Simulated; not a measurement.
# B: a listed cell, distorted in several ways, part 2 of 2

Aim: see how energy, forces, stress and gap of B answer to random distortions, further strains and shifts, swapped elements, distortions that keep the symmetry, other functionals. Nothing is relaxed unless a step says so.

DFT PBE, scalar-relativistic, plane waves, PAW.

## (7) Another functional, on a distorted cell: r2SCAN

The change: strain xx, yy, zz, yz, xz, xy = +4.0, +4.0, +4.0, +0.0, +0.0, +0.0 %.

The input, input.yaml:

```yaml
crystal:
  lattice:
    - [1.7709735516, 0.0, 0.0]
    - [-0.8854867758, 1.5337080851, 0.0]
    - [0.0, 0.0, 3.7817849739]
  atoms:
    - { symbol: B, position: [0.0, 0.0, 0.0] }
basis:
  ecutwfc: 500
kpoints:
  mp_grid: { grid: [27, 27, 12] }
hamiltonian:
  xc: r2scan
scf:
  occupations: { method: gaussian, width: 0.1 }
output:
  forces: true
  stress: true
  eigenvalues: true
```

Command:

```console
dft run input.yaml --threads 1 --pin off --max-ram 1331MiB --backend cpu --events-out ev --progress --plain --runs-dir out
```

Output, cut to the lines that bear on the results:

```text
Warning: RAYON_NUM_THREADS=1 ignored (pool sized by the plan → 1); use --threads N
[...]
Pseudopotentials: kind: paw
Pseudopotential: B, paw, valence charge 3, recommended cutoff 500 eV (meta_gga), B.paw
Functional definition: r2SCAN
[...]
Crystal: 1 atoms, lattice volume = 10.272 Å³
Basis set: ecut = 500 eV, 271 PW (Γ), exchange–correlation on 60×60×120 points (64 copies of the dense FFT grid, shifted against one another)
Bands: 6, of which v1, the nominal top of the filled ones, is band 2 counted from 1 (1 counted from 0)
Symmetry: 24 space group operations
Space group: P6/mmm (ITA 191), of the structure as read, at distance tolerance 2.2e-5 Å
k-points: 525 of 8748
[...]
SCF iter   1: F=—  HF=-155.742081 eV  |F-HF|=—  |Δ(HF+E_count)|=         —  Δρ=1.46e-2  dr2=4.00e-2  dr2_τ=1.25e-1  ethr=1.77e-3  ⟨swp⟩=5.0  Hψ=26537  notcnv=0
[...]
SCF iter   6: F=-155.745439 eV  HF=-155.745439 eV  |F-HF|=5.86e-11  |Δ(HF+E_count)|=   3.23e-9  Δρ=7.60e-6  dr2=3.26e-9  dr2_τ=1.03e-10  ethr=2.53e-9  ⟨swp⟩=4.4  Hψ=14449  notcnv=0
the search or the solves at the SCF's close seem to have found levels that the self-consistency loop had missed (the run counts 1). By its estimate they hold under 1e-12 electrons; where the run keeps them, the occupations were computed again with them
[...]
SCF converged after 6 iterations
Free energy (F): -155.745439 eV
[...]
E sigma→0 (E₀):  -155.744939 eV
Entropy (-TS):   -0.001002 eV (-1.002 meV/atom)
Fermi energy:    6.685091 eV
[...]
--- Forces (eV/Å), atoms counted from 1 ---
  atom   1  B      0.00000000    -0.00000000     0.00000000
[...]
--- Stress (GPa, compression-positive) ---
      -25.803758      -0.000000       0.000000
       -0.000000     -25.803758      -0.000000
        0.000000      -0.000000      -0.318791
  P = ⅓ Tr σ = -17.3088 GPa (-173.088 kbar)
--- Band table (eV; the first three rows and the last of 525) ---
  k-point 0: bands = ["-10.7869", "0.1426", "9.4408", "30.7313", "30.7313", "32.2786"]
[...]
```

Wall time 27 s (1 thread of an x86-64 CPU, shared host); peak memory 0.36 GiB.

## (8) A distortion that keeps the symmetry

The change: strain xx, yy, zz, yz, xz, xy = +2.3, +2.3, +8.3, +0.0, +0.0, +0.0 %.

The input, input.yaml:

```yaml
crystal:
  lattice:
    - [1.7419981321, 0.0, 0.0]
    - [-0.8709990661, 1.5086146357, 0.0]
    - [0.0, 0.0, 3.938035448]
  atoms:
    - { symbol: B, position: [0.0, 0.0, 0.0] }
basis:
  ecutwfc: 420
kpoints:
  mp_grid: { grid: [27, 27, 12] }
hamiltonian:
  xc: pbe
scf:
  occupations: { method: gaussian, width: 0.1 }
output:
  forces: true
  stress: true
  eigenvalues: true
  populations: true
```

Command:

```console
dft run input.yaml --threads 1 --pin off --max-ram 1331MiB --backend cpu --events-out ev --progress --plain --runs-dir out
```

Output, cut to the lines that bear on the results:

```text
Warning: RAYON_NUM_THREADS=1 ignored (pool sized by the plan → 1); use --threads N
[...]
[... 3 set-up lines as earlier in the session ...]
[...]
Crystal: 1 atoms, lattice volume = 10.349 Å³
Basis set: ecut = 420 eV, 199 PW (Γ), exchange–correlation on 24×24×54 points (8 copies of the dense FFT grid, shifted against one another)
Bands: 6, of which v1, the nominal top of the filled ones, is band 2 counted from 1 (1 counted from 0)
[... 2 set-up lines as earlier in the session ...]
k-points: 525 of 8748
[...]
SCF iter   1: F=—  HF=-155.206759 eV  |F-HF|=—  |Δ(HF+E_count)|=         —  Δρ=1.52e-2  dr2=3.46e-2  ethr=1.77e-3  ⟨swp⟩=4.8  Hψ=25684  notcnv=0
[...]
SCF iter   6: F=-155.193832 eV  HF=-155.193832 eV  |F-HF|=3.28e-9  |Δ(HF+E_count)|=   3.01e-7  Δρ=5.24e-6  dr2=4.91e-9  ethr=3.33e-9  ⟨swp⟩=6.4  Hψ=16726  notcnv=0
[...]
SCF converged after 6 iterations
Free energy (F): -155.193832 eV
[...]
E sigma→0 (E₀):  -155.193389 eV
Entropy (-TS):   -0.000886 eV (-0.886 meV/atom)
Fermi energy:    6.529281 eV
[...]
--- Forces (eV/Å), atoms counted from 1 ---
  atom   1  B     -0.00000000     0.00000000     0.00000000
[...]
--- Stress (GPa, compression-positive) ---
      -12.422379      -0.000000       0.000000
        0.000000     -12.422379       0.000000
        0.000000       0.000000       0.369345
  P = ⅓ Tr σ = -8.1585 GPa (-81.585 kbar)
--- Band table (eV; the first three rows and the last of 525) ---
  k-point 0: bands = ["-10.1627", "-0.1390", "8.7715", "28.3828", "29.8697", "29.8697"]
[...]
--- Löwdin populations: 1 site ---
  site symbol       q [e]
     0      B      2.9483
  spilling = 0.017222 (of n_electrons = 3.000000)
```

It took 15 s on 1 thread of an x86-64 CPU, shared host; peak memory 0.32 GiB.

Site by site:

```tsv
atom	Löwdin electrons
B1	2.95
```

## (9) Functional and cell changed: LDA

What differs from the listed cell: strain xx, yy, zz, yz, xz, xy = -1.6, -1.6, -1.6, +0.0, +0.0, +0.0 %.

The input, input.yaml:

```yaml
crystal:
  lattice:
    - [1.6749052249, 0.0, 0.0]
    - [-0.8374526124, 1.4505104737, 0.0]
    - [0.0, 0.0, 3.5766380625]
  atoms:
    - { symbol: B, position: [0.0, 0.0, 0.0] }
basis:
  ecutwfc: 420
kpoints:
  mp_grid: { grid: [27, 27, 12] }
hamiltonian:
  xc: lda
scf:
  occupations: { method: gaussian, width: 0.1 }
output:
  forces: true
  stress: true
  eigenvalues: true
```

Command:

```console
dft run input.yaml --threads 1 --pin off --max-ram 1331MiB --backend cpu --events-out ev --progress --plain --runs-dir out
```

Output, cut to the lines that bear on the results:

```text
Warning: RAYON_NUM_THREADS=1 ignored (pool sized by the plan → 1); use --threads N
[...]
[... 2 set-up lines as earlier in the session ...]
Functional definition: SPW92
[...]
Crystal: 1 atoms, lattice volume = 8.689 Å³
Basis set: ecut = 420 eV, 173 PW (Γ)
Bands: 6, of which v1, the nominal top of the filled ones, is band 2 counted from 1 (1 counted from 0)
[... 2 set-up lines as earlier in the session ...]
k-points: 525 of 8748
[...]
SCF iter   1: F=—  HF=-149.068954 eV  |F-HF|=—  |Δ(HF+E_count)|=         —  Δρ=1.82e-2  dr2=4.74e-2  ethr=1.77e-3  ⟨swp⟩=5.0  Hψ=25927  notcnv=0
[...]
SCF iter   6: F=-149.049448 eV  HF=-149.049448 eV  |F-HF|=1.19e-12  |Δ(HF+E_count)|=  4.32e-10  Δρ=3.70e-7  dr2=5.89e-12  ethr=4.37e-11  ⟨swp⟩=3.2  Hψ=13265  notcnv=0
[...]
SCF converged after 6 iterations
Free energy (F): -149.049448 eV
[...]
E sigma→0 (E₀):  -149.048760 eV
Entropy (-TS):   -0.001375 eV (-1.375 meV/atom)
Fermi energy:    8.112265 eV
[...]
--- Forces (eV/Å), atoms counted from 1 ---
  atom   1  B      0.00000000    -0.00000000     0.00000000
[...]
--- Stress (GPa, compression-positive) ---
       11.060020      -0.000000       0.000000
       -0.000000      11.060020       0.000000
        0.000000       0.000000      -1.477386
  P = ⅓ Tr σ = 6.8809 GPa (68.809 kbar)
--- Band table (eV; the first three rows and the last of 525) ---
  k-point 0: bands = ["-9.2966", "1.1161", "10.1923", "33.7825", "33.7825", "34.7443"]
[...]
```

Run time: 9.8 s. Hardware: 1 thread of an x86-64 CPU, shared host; peak memory 0.31 GiB.

## (10) Another functional, on a distorted cell: r2SCAN

Against the listed cell: strain xx, yy, zz, yz, xz, xy = +2.9, +2.9, +2.9, +0.0, +0.0, +0.0 %.

The input, input.yaml:

```yaml
crystal:
  lattice:
    - [1.7511231761, 0.0, 0.0]
    - [-0.875561588, 1.5165171556, 0.0]
    - [0.0, 0.0, 3.7393959435]
  atoms:
    - { symbol: B, position: [0.0, 0.0, 0.0] }
basis:
  ecutwfc: 500
kpoints:
  mp_grid: { grid: [27, 27, 12] }
hamiltonian:
  xc: r2scan
scf:
  occupations: { method: gaussian, width: 0.1 }
output:
  forces: true
  stress: true
  eigenvalues: true
  populations: true
```

Command:

```console
dft run input.yaml --threads 1 --pin off --max-ram 1331MiB --backend cpu --events-out ev --progress --plain --runs-dir out
```

Output, cut to the lines that bear on the results:

```text
Warning: RAYON_NUM_THREADS=1 ignored (pool sized by the plan → 1); use --threads N
[...]
[... 3 set-up lines as earlier in the session ...]
[...]
Crystal: 1 atoms, lattice volume = 9.930 Å³
Basis set: ecut = 500 eV, 247 PW (Γ), exchange–correlation on 60×60×120 points (64 copies of the dense FFT grid, shifted against one another)
Bands: 6, of which v1, the nominal top of the filled ones, is band 2 counted from 1 (1 counted from 0)
[... 2 set-up lines as earlier in the session ...]
k-points: 525 of 8748
[...]
SCF iter   1: F=—  HF=-155.775465 eV  |F-HF|=—  |Δ(HF+E_count)|=         —  Δρ=1.52e-2  dr2=4.15e-2  dr2_τ=1.35e-1  ethr=1.77e-3  ⟨swp⟩=4.9  Hψ=26707  notcnv=0
[...]
the search or the solves at the SCF's close seem to have found levels that the self-consistency loop had missed (the run counts 1). By its estimate they hold under 1e-12 electrons; where the run keeps them, the occupations were computed again with them
[...]
SCF converged after 6 iterations
Free energy (F): -155.777803 eV
[...]
E sigma→0 (E₀):  -155.777346 eV
Entropy (-TS):   -0.000913 eV (-0.913 meV/atom)
Fermi energy:    7.023888 eV
[...]
--- Forces (eV/Å), atoms counted from 1 ---
  atom   1  B      0.00000000     0.00000000     0.00000000
[...]
--- Stress (GPa, compression-positive) ---
      -19.289909       0.000000       0.000000
        0.000000     -19.289909       0.000000
        0.000000       0.000000      -0.190971
  P = ⅓ Tr σ = -12.9236 GPa (-129.236 kbar)
--- Band table (eV; the first three rows and the last of 525) ---
  k-point 0: bands = ["-10.7170", "0.2902", "9.7298", "31.8226", "31.8226", "33.1553"]
[...]
--- Löwdin populations: 1 site ---
  site symbol       q [e]
     0      B      2.9526
  spilling = 0.015815 (of n_electrons = 3.000000)
```

Run time: 23 s. Hardware: 1 thread of an x86-64 CPU, shared host; peak memory 0.35 GiB.

Site by site:

```tsv
atom	Löwdin electrons
B1	2.95
```

## (11) Summary of results

This closing draws on all 2 parts.

| step | case | energy (meV/atom) | pressure (GPa) | largest force (eV/Å) | gap on the mesh (eV) |
| --- | --- | --- | --- | --- | --- |
| 2 | a distortion that keeps the symmetry | +0.0 | 10.4 | 0.00 | 0.00 |
| 3 | a change within a subgroup | -7.7* | 0.5 | 0.00 | 0.00 |
| 5 | substitution of an element, cell strained: B → Al | n/a | 56.9 | 0.00 | 0.00 |
| 6 | a random distortion, cell strained | +19.9* | -11.7 | 0.00 | 0.00 |
| 7 | another functional, on a distorted cell: r2SCAN | n/a | -17.3 | 0.00 | 0.00 |
| 8 | a distortion that keeps the symmetry | -4.6 | -8.2 | 0.00 | 0.00 |
| 9 | functional and cell changed: LDA | n/a | 6.9 | 0.00 | 0.00 |
| 10 | another functional, on a distorted cell: r2SCAN | n/a | -12.9 | 0.00 | 0.00 |

Energies are counted from step 2, with the smearing taken to zero; a star marks another k mesh, which can shift energies by itself, so starred rows don't rank against the others. Other atoms or functionals have another zero of energy (n/a). A gap of 0.00 means none on the mesh at this level.

**Reading.** With one atom in the cell, moving it shifts the whole crystal, so no force arises from that. The distorted cells of the listed formula and level show no gap on the mesh.
